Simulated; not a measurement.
**CuSn (Sorosite): the effect of target pressure**

The system is CuSn (Sorosite).

```
CELL_PARAMETERS angstrom
4.19000 0.00000 0.00000
-2.09500 3.62865 0.00000
0.00000 0.00000 5.08600
ATOMIC_POSITIONS crystal
Sn 0.66667 0.33333 0.75000
Sn 0.33333 0.66667 0.25000
Cu 0.00000 0.00000 0.50000
Cu 0.00000 0.00000 0.00000
```

Alike in all runs:

- Program: an electronic-structure code
- Task: relaxation of cell and atoms
- Functional: PBEsol
- Potentials or basis: built-in PAW
- Cutoff: 420 eV (not typed: the program's choice for these potentials)
- k mesh: 7 × 7 × 5
- Occupations: fermi-dirac, width 0.05 eV
- Spin: no spin polarisation

Each run relaxes the cell or the atoms first.

Q: One run gave: relaxed volume 18.30 Å³/atom. Which target pressure did it use?
A. 2 GPa
B. 0 GPa
C. 30 GPa
D. 10 GPa
E. 5 GPa

A: B.

```csv
target pressure,relaxed volume (Å³/atom)
0 GPa,18.30
2 GPa,17.93
5 GPa,17.43
10 GPa,16.75
20 GPa,15.75
30 GPa,15.01
```

Caveats: the plane-wave basis is chosen anew once the cell has moved, so the energies of steps on either side of that aren't comparable; the PAW data sets come from PBE, with cores solved anew for the run's functional, which leaves a small shift of forces and pressure; the volume moved by over 15 % (some runs).

Timing: 6 timed runs behind this (PBEsol cell relaxation; inputs of 4 atoms) needed 12 to 16 s of wall time each (median 15 s), on 2 threads of Arm Neoverse V2. Launch command: `dft run input.yaml --threads 2 --pin off --max-ram 5632MiB --backend cpu --events-out ev --progress --plain --runs-dir out`. The hosts were shared with other jobs. The program was a development build.
